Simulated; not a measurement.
**C₂BrF₅: one molecule under many settings**

How do the results and run time of C₂BrF₅ respond when the settings are drawn wide?

Program: an electronic-structure code, Gaussian basis. Level of theory: the settings change from run to run. These are calculated values, not measurements.

## 1. The geometry

An earlier PBE0-D4 in a triple-zeta def2 set relaxation fixed the geometry.

SMILES `FC(F)(F)C(F)(F)Br`, 8 atoms, charge 0, spin multiplicity 1.

Atoms are counted from 1 here; the program's logs count them from 0.

Bond lengths: F1–C2 1.324 Å, C2–F3 1.324 Å, C2–F4 1.328 Å, C2–C5 1.551 Å, C5–F6 1.329 Å, C5–F7 1.329 Å, C5–Br8 1.929 Å. Angles: F1–C2–F3 109.4°, F1–C2–F4 108.8°, F1–C2–C5 110.5°, F3–C2–F4 108.8°, F3–C2–C5 110.5°, F4–C2–C5 108.8°, C2–C5–F6 108.6°, C2–C5–F7 108.6°, C2–C5–Br8 111.2°, F6–C5–F7 108.7°, F6–C5–Br8 109.9°, F7–C5–Br8 109.9°.

## 2. RPA/def2-TZVPD

This run has correlated electrons set to all, the search for lower states set to light.

in.yaml reads:

```yaml
crystal:
  periodic: [false, false, false]
  atoms:
    - {symbol: F, position_ang: [0.203193, -1.582340, -0.721796]}
    - {symbol: C, position_ang: [-0.207607, -0.324140, -0.702637]}
    - {symbol: F, position_ang: [-1.526842, -0.291230, -0.806232]}
    - {symbol: F, position_ang: [0.319201, 0.313805, -1.741650]}
    - {symbol: C, position_ang: [0.253215, 0.378615, 0.600799]}
    - {symbol: F, position_ang: [-0.148563, 1.645343, 0.564118]}
    - {symbol: F, position_ang: [1.581568, 0.354497, 0.648423]}
    - {symbol: Br, position_ang: [-0.474167, -0.494542, 2.158976]}
basis:
  gaussian: {orbitals: def2-TZVPD}
hamiltonian: {xc: {name: HSE06}}
correlation: {method: rpa, electrons: all}
scf: {lower_state_search: light}
```

Launch:

```
> dft run in.yaml --threads 2 --pin off --events-out ev --progress --plain --max-ram 22528MiB --backend cuda --devices 0, --max-vram 18GiB
```

Standard output:

```text
Functional definition: HSE06
  name "HSE06"
  cite "Heyd, Scuseria & Ernzerhof, J. Chem. Phys. 118, 8207 (2003) doi:10.1063/1.1564060"
  cite "Krukau, Vydrov, Izmaylov & Scuseria, J. Chem. Phys. 125, 224106 (2006) doi:10.1063/1.2404663"
  cite "Heyd & Scuseria, J. Chem. Phys. 120, 7274 (2004) doi:10.1063/1.1668634"
  cite "Ernzerhof & Perdew, J. Chem. Phys. 109, 3313 (1998) doi:10.1063/1.476928"
  cite "Perdew, Burke & Ernzerhof, Phys. Rev. Lett. 77, 3865 (1996) doi:10.1103/PhysRevLett.77.3865"
  parent pbe
  parameter a = 0.25
  parameter omega = 0.11/bohr
  # The whole range is PBE's own exchange, as in plane waves. The composition of these papers is wPBEh.
  exchange = pbe_x - a*pbe_x_sr(omega) + a*exact_x_sr(omega)
  correlation = pbe_c
2146 factors; integrals over basis functions are off by at most 9.4e-4 eV
88 factors; integrals over basis functions are off by at most 5.2e-5 eV
mean field evaluation 1: about -85685.0022 eV, gradient 4.6e1 eV
mean field evaluation 2: about -85685.2947 eV, gradient 4.6e1 eV
mean field evaluation 4: about -85687.7111 eV, gradient 5.7e0 eV
mean field evaluation 8: about -85687.7776 eV, gradient 6.4e-1 eV
mean field evaluation 16: about -85687.7784 eV, gradient 2.5e-4 eV
mean field -85687.77844402 eV, -3148.9677765554 hartree, gradient 1.4e-6 eV, S^2 0.000000; 0 other end points of the search recorded, 0 dependent functions left out
reference -85594.43779123 eV, -3145.5375708338 hartree; 46, 46 occupied and 285, 285 virtual orbitals, 2146 factors
Total energy: -85672.75631276 eV, -3148.4157234140 hartree
```

Run time: 6.5 s. Hardware: 1 × H100 (card shared with other runs) with 2 threads of AMD EPYC 7R13, shared host; peak host memory 1.7 GiB.

## 3. BHLYP/6-31G

Set apart from the defaults: coordinates scaled by 1.05, density fitting with def2-universal-jkfit, finite nuclei, D3(BJ) with three-body dispersion, relativity set to none.

in.yaml reads:

```yaml
crystal:
  periodic: [false, false, false]
  atoms:
    - {symbol: F, position_ang: [0.213353, -1.661457, -0.757886]}
    - {symbol: C, position_ang: [-0.217987, -0.340347, -0.737769]}
    - {symbol: F, position_ang: [-1.603184, -0.305792, -0.846544]}
    - {symbol: F, position_ang: [0.335161, 0.329496, -1.828733]}
    - {symbol: C, position_ang: [0.265876, 0.397545, 0.630839]}
    - {symbol: F, position_ang: [-0.155991, 1.727610, 0.592324]}
    - {symbol: F, position_ang: [1.660647, 0.372222, 0.680844]}
    - {symbol: Br, position_ang: [-0.497875, -0.519269, 2.266925]}
basis:
  gaussian: {orbitals: 6-31G, fitting: {mean_field: def2-universal-jkfit}, nuclear_model: gaussian}
hamiltonian: {xc: {name: BHLYP}, dispersion: d3bjatm, pseudopotentials: {relativity: none}}
output: {forces: true}
```

Launch:

```
> dft run in.yaml --threads 2 --pin off --events-out ev --progress --plain --max-ram 22528MiB --backend cpu
```

Standard output, shortened:

```text
Functional definition: BHLYP
  name "BHLYP"
  cite "Becke, J. Chem. Phys. 98, 1372 (1993) doi:10.1063/1.464304"
  cite "Becke, Phys. Rev. A 38, 3098 (1988) doi:10.1103/PhysRevA.38.3098"
  cite "Lee, Yang & Parr, Phys. Rev. B 37, 785 (1988) doi:10.1103/PhysRevB.37.785"
[...]
801 factors; integrals over basis functions are off by at most 2.0e-3 eV
[...]
mean field -85682.50457385 eV, -3148.7739654016 hartree, gradient 6.3e-5 eV, S^2 0.000000; 0 other end points of the search recorded, 0 dependent functions left out
[...]
reference -85682.50468912 eV, -3148.7739696374 hartree; 46, 46 occupied and 46, 46 virtual orbitals, 801 factors
Total energy: -85682.73739152 eV, -3148.7825212930 hartree
Atom 0 at     0.213353    -1.661457    -0.757886 Å, force    -0.532042     1.539567     0.086119 eV/Å
Atom 1 at    -0.217987    -0.340347    -0.737769 Å, force     0.488178     0.701066     0.715025 eV/Å
Atom 2 at    -1.603184    -0.305792    -0.846544 Å, force     1.618679    -0.065506     0.191086 eV/Å
Atom 3 at     0.335161     0.329496    -1.828733 Å, force    -0.655392    -0.797745     1.229751 eV/Å
Atom 4 at     0.265876     0.397545     0.630839 Å, force    -0.417814    -0.618279    -0.892644 eV/Å
Atom 5 at    -0.155991     1.727610     0.592324 Å, force     0.407691    -1.419718    -0.028726 eV/Å
Atom 6 at     1.660647     0.372222     0.680844 Å, force    -1.472384    -0.017047    -0.120350 eV/Å
Atom 7 at    -0.497875    -0.519269     2.266925 Å, force     0.563085     0.677660    -1.180262 eV/Å
Dipole moment:    -0.087484    -0.104030     0.202664 e Å
```

Run time: 1.9 s. Hardware: 2 threads of AMD EPYC 7R13, shared host.

Largest force 1.631 eV/Å, dipole 1.17 D.

## 4. CAM-B3LYP/cc-pVTZ

Set apart from the defaults: coordinates scaled by 1.05, high accuracy, the search for lower states set to full.

in.yaml, as its differences from that of step 3:

```diff
@@ -12,4 +12,6 @@
 basis:
-  gaussian: {orbitals: 6-31G, fitting: {mean_field: def2-universal-jkfit}, nuclear_model: gaussian}
-hamiltonian: {xc: {name: BHLYP}, dispersion: d3bjatm, pseudopotentials: {relativity: none}}
+  gaussian: {orbitals: cc-pVTZ}
+hamiltonian: {xc: {name: CAM-B3LYP}}
+accuracy: high
+scf: {lower_state_search: full}
 output: {forces: true}
```

Launched as before.

Standard output, shortened:

```text
Functional definition: CAM-B3LYP
  name "CAM-B3LYP"
  cite "Yanai, Tew & Handy, Chem. Phys. Lett. 393, 51 (2004) doi:10.1016/j.cplett.2004.06.011"
  cite "Iikura, Tsuneda, Yanai & Hirao, J. Chem. Phys. 115, 3540 (2001) doi:10.1063/1.1383587"
  cite "Becke, Phys. Rev. A 38, 3098 (1988) doi:10.1103/PhysRevA.38.3098"
  cite "Lee, Yang & Parr, Phys. Rev. B 37, 785 (1988) doi:10.1103/PhysRevB.37.785"
  cite "Vosko, Wilk & Nusair, Can. J. Phys. 58, 1200 (1980) doi:10.1139/p80-159"
[...]
  # Exact exchange under (alpha + beta erf(omega r))/r, Becke's under what is left of 1/r.
[...]
4401 factors; integrals over basis functions are off by at most 9.0e-9 eV
489 factors; integrals over basis functions are off by at most 1.7e-9 eV
[...]
mean field -85710.57829025 eV, -3149.8056554502 hartree, gradient 5.4e-8 eV, S^2 0.000000; 0 other end points of the search recorded, 0 dependent functions left out
[...]
reference -85710.57830600 eV, -3149.8056560288 hartree; 46, 46 occupied and 207, 207 virtual orbitals, 4401 factors
Total energy: -85710.57830600 eV, -3149.8056560288 hartree
Atom 0 at     0.213353    -1.661457    -0.757886 Å, force    -0.963569     2.835203     0.018673 eV/Å
Atom 1 at    -0.217987    -0.340347    -0.737769 Å, force    -0.079560    -0.147649    -0.628891 eV/Å
Atom 2 at    -1.603184    -0.305792    -0.846544 Å, force     2.985000    -0.111604     0.211383 eV/Å
Atom 3 at     0.335161     0.329496    -1.828733 Å, force    -1.208407    -1.470991     2.265685 eV/Å
Atom 4 at     0.265876     0.397545     0.630839 Å, force     0.513642     0.668468    -0.306006 eV/Å
Atom 5 at    -0.155991     1.727610     0.592324 Å, force     0.909877    -2.717650     0.049288 eV/Å
Atom 6 at     1.660647     0.372222     0.680844 Å, force    -2.861586     0.096175    -0.134493 eV/Å
Atom 7 at    -0.497875    -0.519269     2.266925 Å, force     0.704603     0.848048    -1.475639 eV/Å
Dipole moment:    -0.056093    -0.065387     0.150127 e Å
```

It took 40 s on 2 threads of AMD EPYC 7R13, shared host; peak memory 2.3 GiB.

Largest force 2.995 eV/Å, dipole 0.83 D.

## 5. r2SCAN50/def2-SVP

Options: atoms shaken by 0.15 Å, D4 dispersion, high accuracy.

in.yaml reads:

```yaml
crystal:
  periodic: [false, false, false]
  atoms:
    - {symbol: F, position_ang: [0.042161, -1.651872, -0.720935]}
    - {symbol: C, position_ang: [-0.040955, -0.299869, -0.628067]}
    - {symbol: F, position_ang: [-1.876423, -0.201554, -0.950646]}
    - {symbol: F, position_ang: [0.091506, 0.313919, -1.741915]}
    - {symbol: C, position_ang: [0.330110, 0.400313, 0.530490]}
    - {symbol: F, position_ang: [-0.224481, 1.852838, 0.756914]}
    - {symbol: F, position_ang: [1.630162, 0.595772, 0.621163]}
    - {symbol: Br, position_ang: [-0.494325, -0.200830, 2.087821]}
basis:
  gaussian: {orbitals: def2-SVP}
hamiltonian: {xc: {name: r2SCAN50}, dispersion: d4}
accuracy: high
output: {forces: true}
```

Launched as before.

Standard output, shortened:

```text
Functional definition: r2SCAN50
  name "r2SCAN50"
  cite "Bursch, Neugebauer, Ehlert & Grimme, J. Chem. Phys. 156, 134105 (2022) doi:10.1063/5.0086040"
  cite "Furness, Kaplan, Ning, Perdew & Sun, J. Phys. Chem. Lett. 11, 8208 (2020) doi:10.1021/acs.jpclett.0c02405"
  cite "Furness, Kaplan, Ning, Perdew & Sun, J. Phys. Chem. Lett. 11, 9248 (2020) doi:10.1021/acs.jpclett.0c03077"
  parent r2scan
[...]
2753 factors; integrals over basis functions are off by at most 1.1e-8 eV
[...]
mean field -85667.48418926 eV, -3148.2219764488 hartree, gradient 5.8e-8 eV, S^2 0.000000; 0 other end points of the search recorded, 0 dependent functions left out
[...]
reference -85667.48418946 eV, -3148.2219764563 hartree; 46, 46 occupied and 84, 84 virtual orbitals, 2753 factors
Total energy: -85667.55121253 eV, -3148.2244395086 hartree
Atom 0 at     0.042161    -1.651872    -0.720935 Å, force     0.950471     4.363987     0.882114 eV/Å
Atom 1 at    -0.040955    -0.299869    -0.628067 Å, force    -8.609076    -3.896602    -7.640379 eV/Å
Atom 2 at    -1.876423    -0.201554    -0.950646 Å, force     4.338422    -0.320961     2.336264 eV/Å
Atom 3 at     0.091506     0.313919    -1.741915 Å, force     2.325547    -0.603103     0.714213 eV/Å
Atom 4 at     0.330110     0.400313     0.530490 Å, force    -0.127408     6.748375     6.755265 eV/Å
Atom 5 at    -0.224481     1.852838     0.756914 Å, force     1.773597    -3.914091    -2.921971 eV/Å
Atom 6 at     1.630162     0.595772     0.621163 Å, force    -0.888916    -0.775355    -0.571744 eV/Å
Atom 7 at    -0.494325    -0.200830     2.087821 Å, force     0.237363    -1.602251     0.446238 eV/Å
Dipole moment:     0.631149    -0.249826     0.266458 e Å
```

Run time: 18 s. Hardware: 2 threads of AMD EPYC 7R13, shared host; peak memory 0.8 GiB.

Largest force 12.152 eV/Å, dipole 3.50 D.

## 6. r2SCANh/def2-TZVP

Options: atoms shaken by 0.03 Å, D4 dispersion.

in.yaml reads:

```yaml
crystal:
  periodic: [false, false, false]
  atoms:
    - {symbol: F, position_ang: [0.182415, -1.568719, -0.673135]}
    - {symbol: C, position_ang: [-0.165747, -0.342946, -0.727799]}
    - {symbol: F, position_ang: [-1.564854, -0.329752, -0.795133]}
    - {symbol: F, position_ang: [0.320603, 0.294703, -1.705134]}
    - {symbol: C, position_ang: [0.259674, 0.365915, 0.612037]}
    - {symbol: F, position_ang: [-0.167589, 1.662633, 0.567040]}
    - {symbol: F, position_ang: [1.547332, 0.379448, 0.580771]}
    - {symbol: Br, position_ang: [-0.448509, -0.496368, 2.167563]}
basis:
  gaussian: {orbitals: def2-TZVP}
hamiltonian: {xc: {name: r2SCANh}, dispersion: d4}
output: {forces: true}
```

Same command.

Standard output, shortened:

```text
Functional definition: r2SCANh
  name "r2SCANh"
  cite "Bursch, Neugebauer, Ehlert & Grimme, J. Chem. Phys. 156, 134105 (2022) doi:10.1063/5.0086040"
  cite "Furness, Kaplan, Ning, Perdew & Sun, J. Phys. Chem. Lett. 11, 8208 (2020) doi:10.1021/acs.jpclett.0c02405"
  cite "Furness, Kaplan, Ning, Perdew & Sun, J. Phys. Chem. Lett. 11, 9248 (2020) doi:10.1021/acs.jpclett.0c03077"
  parent r2scan
[...]
1531 factors; their error is unknown
[...]
mean field -85703.33533215 eV, -3149.5394816494 hartree, gradient 8.9e-5 eV, S^2 0.000000; 0 other end points of the search recorded, 0 dependent functions left out
[...]
reference -85703.33533876 eV, -3149.5394818922 hartree; 46, 46 occupied and 219, 219 virtual orbitals, 1531 factors
Total energy: -85703.38948182 eV, -3149.5414716130 hartree
Atom 0 at     0.182415    -1.568719    -0.673135 Å, force     1.009158    -2.140604    -0.547516 eV/Å
Atom 1 at    -0.165747    -0.342946    -0.727799 Å, force    -3.844093     1.003405     3.407219 eV/Å
Atom 2 at    -1.564854    -0.329752    -0.795133 Å, force     1.584752     0.232572    -0.246226 eV/Å
Atom 3 at     0.320603     0.294703    -1.705134 Å, force     0.924811     0.887951    -2.225103 eV/Å
Atom 4 at     0.259674     0.365915     0.612037 Å, force    -1.972092     0.911814    -1.153106 eV/Å
Atom 5 at    -0.167589     1.662633     0.567040 Å, force     0.120413    -0.840082     0.090161 eV/Å
Atom 6 at     1.547332     0.379448     0.580771 Å, force     2.151233     0.000524     0.530004 eV/Å
Atom 7 at    -0.448509    -0.496368     2.167563 Å, force     0.025818    -0.055580     0.144567 eV/Å
Dipole moment:     0.136984    -0.092833     0.022767 e Å
```

Wall time 13 s (2 threads of AMD EPYC 7R13, shared host); peak memory 1 GiB.

Largest force 5.234 eV/Å, dipole 0.80 D.

[end of part 1 of 2]
